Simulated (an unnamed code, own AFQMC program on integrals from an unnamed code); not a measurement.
# GeHO (doublet): AFQMC on the coupled-cluster ladder at angle O2–Ge1–H3 = 180.0°, cc-pVDZ, part 2 of 2

unnamed code, Gaussian basis, and an in-house AFQMC program on its integrals; all values are calculated; cc-pVDZ, frozen cores. Earlier steps stand in the parts before.

## (13) CCSDT(Q) on ROHF

in.yaml

```yaml
crystal:
  periodic: [false, false, false]
  atoms:
    - {symbol: Ge, position_ang: [0.000000, 0.000000, -0.017513]}
    - {symbol: O, position_ang: [0.000000, 0.000000, 1.633899]}
    - {symbol: H, position_ang: [0.000000, 0.000000, -1.616387]}
basis:
  gaussian: {orbitals: cc-pVDZ}
magnetization: {spin_polarized: false, initial_magnetization: 1}
correlation: {method: ccsdt_q, electrons: outside_noble_gas}
```

Command:

```console
$ dft run in.yaml --threads 1 --pin off --events-out ev --progress --plain --max-ram 1382MiB
```

Log, shortened:

```text
Functional definition: HF
  name "HF"
  cite "Fock, Z. Phys. 61, 126 (1930) doi:10.1007/BF01340294"
  parent pbe
[...]
843 factors; integrals over basis functions are off by at most 1.1e-7 eV
[...]
mean field -58521.54015341 eV, -2150.6269333133 hartree, gradient 5.6e-6 eV, S^2 0.750000; 12 other end points of the search recorded, 0 dependent functions left out
[...]
determinant -58521.54015341 eV, -2150.6269333133 hartree, with singles and doubles -58529.67076723 eV, -2150.9257278600 hartree
determinant -58521.51022759 eV, -2150.6258335596 hartree, with singles and doubles -58529.85873000 eV, -2150.9326353644 hartree
determinant -58521.50518688 eV, -2150.6256483169 hartree, with singles and doubles -58529.83471799 eV, -2150.9317529392 hartree
determinant -58521.36787748 eV, -2150.6206022894 hartree, with singles and doubles -58529.42722209 eV, -2150.9167777410 hartree
[...]
determinant -58521.51022759 eV, -2150.6258335596 hartree, with singles and doubles -58529.85835346 eV, -2150.9326215268 hartree
determinant -58521.50518688 eV, -2150.6256483169 hartree, with singles and doubles -58529.85745850 eV, -2150.9325886377 hartree
determinant -58521.36787748 eV, -2150.6206022894 hartree, with singles and doubles -58529.42835790 eV, -2150.9168194815 hartree
unrestricted determinant -58521.90417117 eV, -2150.6403107190 hartree, S^2 1.3224
15 core orbitals not correlated: weight in the atoms' cores, before any rotation towards them, 0.990 or more for the frozen orbitals, at most 0.009 for the correlated occupied ones
reference -58521.51022759 eV, -2150.6258335596 hartree; 6, 5 occupied and 25, 26 virtual orbitals, 843 factors
second order -8.32118816 eV of doubles, -0.10735640 eV of singles
cycle   1  -7.59608131 eV  change    8.4e-1 eV  update   2.3e-1
[...]
cycle  22  -8.82427991 eV  change   -9.6e-7 eV  update   5.9e-7
perturbative correction -0.02936330 eV, -0.0010790812 hartree
Total energy: -58530.36387080 eV, -2150.9511989464 hartree
```

Run time: 23 s. Hardware: 1 thread of Arm Neoverse V2, shared host.

From the report: correlation -8.8536 eV; T1 0.044; largest double amplitude 0.11.

## (14) Phaseless AFQMC, CISD trial on ROHF

It reads the integrals that the CCSD(T) run on this determinant wrote.

Command:

```console
$ afqmc ham --method phaseless --trial cisd --walkers 60 --populations 1 --least-time 40 --time-step 0.005 --steps-per-block 50 --equilibration-blocks 28 --max-blocks 300 --target-error 0.0004 --factor-cut 1e-05 --start spin_pure --seed 8455 --release-times 0.24,0.51,0.99,1.62,2.4 --release-step 0.03 --release-every 4 --taylor-order 6
```

Log:

```text
orbitals 31  electrons 6 5  factors 230 of 502
reference energy -2150.62582644 Eh
CCSD correlation -0.30678828 Eh in 15 cycles, weight of the determinant in the CISD state 0.8442
energy of the start -2150.932617 Eh
 block  time / (1/Eh)  mean weight  energy / Eh
     1     0.250  0.9987  -2150.929833
     2     0.500  0.9979  -2150.937357
     3     0.750  1.0017  -2150.947603
     4     1.000  0.9990  -2150.950542
     5     1.250  1.0009  -2150.943755
     6     1.500  1.0007  -2150.943762
     7     1.750  0.9970  -2150.939239
     8     2.000  1.0000  -2150.938272
     9     2.250  0.9976  -2150.942407
    10     2.500  1.0009  -2150.942086
    17     4.250  0.9992  -2150.942686
    25     6.250  0.9996  -2150.938537
    33     8.250  0.9992  -2150.970312
    41    10.250  0.9979  -2150.943169
    49    12.250  0.9993  -2150.967975
    57    14.250  0.9998  -2150.947347
    65    16.250  1.0003  -2150.946135
    73    18.250  0.9997  -2150.938204
    81    20.250  0.9987  -2150.942822
    89    22.250  0.9993  -2150.973702
    97    24.250  1.0026  -2150.933504
   105    26.250  0.9987  -2150.938284
   113    28.250  1.0001  -2150.958067
   121    30.250  0.9988  -2150.966626
   129    32.250  1.0001  -2150.949567
   137    34.250  0.9999  -2150.941194
   145    36.250  0.9980  -2150.949233
   153    38.250  1.0005  -2150.973111
   161    40.250  1.0005  -2150.948803
   169    42.250  1.0001  -2150.942932
   177    44.250  0.9985  -2150.942157
   185    46.250  0.9998  -2150.941517
   193    48.250  0.9995  -2150.950829
   201    50.250  1.0006  -2150.942298
   209    52.250  0.9996  -2150.935988
   217    54.250  0.9954  -2150.950473
   225    56.250  0.9995  -2150.932025
   233    58.250  1.0025  -2150.953724
   241    60.250  0.9993  -2150.942611
   249    62.250  0.9996  -2150.941538
   257    64.250  0.9966  -2150.983276
   265    66.250  0.9998  -2150.966371
   273    68.250  0.9995  -2150.946457
   281    70.250  0.9942  -2150.967162
   289    72.250  1.0033  -2150.945823
   297    74.250  1.0004  -2150.967838
   305    76.250  1.0007  -2150.942065
   313    78.250  1.0013  -2150.972705
   321    80.250  1.0006  -2150.953196
blocks merged  error / Eh  count
     1  0.000781  300
     2  0.000986  150
     4  0.001143  75
     8  0.001299  37
    16  0.001476  18
    32  0.001694  9
released: time / (1/Eh)  energy / Eh  error  mean overlap
  0.24  -2150.950442  0.001283  1.0003
  0.51  -2150.950095  0.001166  0.9990
  0.99  -2150.949779  0.001447  0.9982
  1.62  -2150.953624  0.001676  0.9898
  2.40  -2150.951984  0.002339  1.0006
energy -2150.950219 +/- 0.001476 Eh
```

Energy -58530.3372 ± 0.0402 eV. The run doesn't count as converged. Caveats: constraint bias not in the error; error above the target.

## (15) Phaseless AFQMC, single-determinant trial on ROHF

It reads the integrals that the CCSD(T) run on this determinant wrote.

Command:

```console
$ afqmc ham --method phaseless --trial hf --walkers 120 --populations 1 --least-time 40 --time-step 0.005 --steps-per-block 20 --equilibration-blocks 112 --max-blocks 600 --target-error 0.0012000000000000001 --factor-cut 1e-05 --start spin_pure --seed 9551 --taylor-order 6
```

Log:

```text
orbitals 31  electrons 6 5  factors 230 of 502
reference energy -2150.62582644 Eh
CCSD correlation -0.30678828 Eh in 15 cycles, weight of the determinant in the CISD state 0.8442
energy of the start -2150.625812 Eh
 block  time / (1/Eh)  mean weight  energy / Eh
     1     0.100  1.0012  -2150.713030
     2     0.200  1.0020  -2150.761072
     3     0.300  1.0038  -2150.822851
     4     0.400  1.0012  -2150.849626
     5     0.500  1.0014  -2150.882786
     6     0.600  1.0004  -2150.885997
     7     0.700  1.0018  -2150.887796
     8     0.800  1.0023  -2150.905678
     9     0.900  1.0001  -2150.898643
    10     1.000  0.9979  -2150.926612
    18     1.800  0.9987  -2150.952484
    35     3.500  1.0007  -2150.935102
    52     5.200  0.9997  -2150.940461
    69     6.900  1.0002  -2150.918251
    86     8.600  0.9979  -2150.998245
   103    10.300  1.0001  -2150.954721
   120    12.000  0.9988  -2150.927711
   137    13.700  1.0021  -2150.966274
   154    15.400  1.0000  -2150.888372
   171    17.100  0.9937  -2150.918290
   188    18.800  1.0018  -2150.881076
   205    20.500  0.9993  -2150.977370
   222    22.200  1.0011  -2150.879251
   239    23.900  0.9944  -2151.033404
   256    25.600  1.0001  -2150.924839
   273    27.300  1.0024  -2151.005107
   290    29.000  0.9986  -2150.938182
   307    30.700  1.0014  -2150.971197
   324    32.400  1.0010  -2150.964616
   341    34.100  0.9984  -2151.002639
   358    35.800  0.9985  -2150.995532
   375    37.500  1.0020  -2150.962430
   392    39.200  1.0022  -2150.910812
   409    40.900  1.0003  -2150.954725
   426    42.600  0.9998  -2150.942781
   443    44.300  0.9989  -2151.015595
   460    46.000  0.9989  -2150.908562
   477    47.700  1.0002  -2150.939493
   494    49.400  0.9992  -2150.972341
   511    51.100  0.9998  -2150.914584
   528    52.800  1.0023  -2150.914230
   545    54.500  1.0025  -2150.919761
   562    56.200  1.0010  -2150.950365
   579    57.900  0.9991  -2150.988295
   596    59.600  1.0035  -2151.024546
   613    61.300  1.0022  -2151.025554
   630    63.000  1.0021  -2150.984989
   647    64.700  1.0008  -2150.950787
   664    66.400  1.0027  -2150.964932
   681    68.100  0.9996  -2150.911133
   698    69.800  1.0012  -2150.957231
blocks merged  error / Eh  count
     1  0.001632  600
     2  0.002149  300
     4  0.002779  150
     8  0.003396  75
    16  0.004042  37
    32  0.005232  18
    64  0.005496  9
energy -2150.952164 +/- 0.005232 Eh
```

Energy -58530.3901 ± 0.1424 eV. The run doesn't count as converged. Caveats: constraint bias not in the error; error not settled; error above the target.

## (16) Free-projection AFQMC, CISD trial on ROHF

It reads the integrals that the CCSD(T) run on this determinant wrote.

Command:

```console
$ afqmc ham --method free --trial cisd --walkers 60 --time-step 0.03 --max-blocks 80 --target-error 0.0004 --factor-cut 1e-05 --seed 1538 --times 0,0.21,0.42,0.81,1.2,1.8,2.4,3 --taylor-order 8
```

Log:

```text
orbitals 31  electrons 6 5  factors 230 of 502
reference energy -2150.62582644 Eh
CCSD correlation -0.30678828 Eh in 15 cycles, weight of the determinant in the CISD state 0.8442
repeat  energy at the last time / Eh  error
    10  -2150.955538  0.004138
    20  -2150.954300  0.002576
    30  -2150.953982  0.002028
    40  -2150.953121  0.001662
    50  -2150.954047  0.001717
    60  -2150.954248  0.001481
    70  -2150.954061  0.001485
    80  -2150.953081  0.001414
time / (1/Eh)  energy / Eh  error  mean overlap
  0.00  -2150.932079  0.000419  1.1843
  0.21  -2150.940434  0.000514  1.1810
  0.42  -2150.943728  0.000590  1.1868
  0.81  -2150.946993  0.000622  1.1901
  1.20  -2150.948335  0.000722  1.2065
  1.80  -2150.949716  0.001128  1.2278
  2.40  -2150.950661  0.001038  1.2348
  3.00  -2150.953081  0.001414  1.2027
energy -2150.953081 +/- 0.001414 Eh
```

Energy -58530.4151 ± 0.0385 eV. The run doesn't count as converged. Caveats: remainder of the start not in the error; error above the target.

## (17) AFQMC on the ladder

On the UHF determinant, counted from CCSDT(Q) (a yardstick, not exact):

```
                                              level  energy (eV)  from CCSDT(Q) (kcal/mol)  statistical error (kcal/mol)
                                                 HF  -58521.8395                   +197.92                                       
                                                MP2  -58529.3355                    +25.06                                       
                                               CCSD  -58529.8609                    +12.95                                       
                                            CCSD(T)  -58530.2283                     +4.47                                       
                                           CCSDT(Q)  -58530.4223                      0.00                                       
Phaseless AFQMC, CISD trial, step 0.005, 60 walkers  -58530.2899                     +3.05                          0.72
```

The functionals' totals stand on their own zeros and serve differences with other points: PBE -58566.958 eV; r2SCAN -58576.104 eV; PBE0 -58567.903 eV; B3LYP -58578.644 eV; wB97M-V -58573.442 eV; B2PLYP -58564.495 eV.

## (18) Outcome

What follows sums up all 2 parts.

```
                                        quantity                  value
                    CCSD(T) on UHF from CCSDT(Q)         +4.47 kcal/mol
Phaseless AFQMC, CISD trial on UHF from CCSDT(Q)  +3.05 ± 0.72 kcal/mol
```

In words: On UHF the phaseless walk with the CISD trial lies +3.05 kcal/mol from CCSDT(Q), 4 times its error bar. Error bars are statistical and leave out the constraint, the time step and what remains of the start.
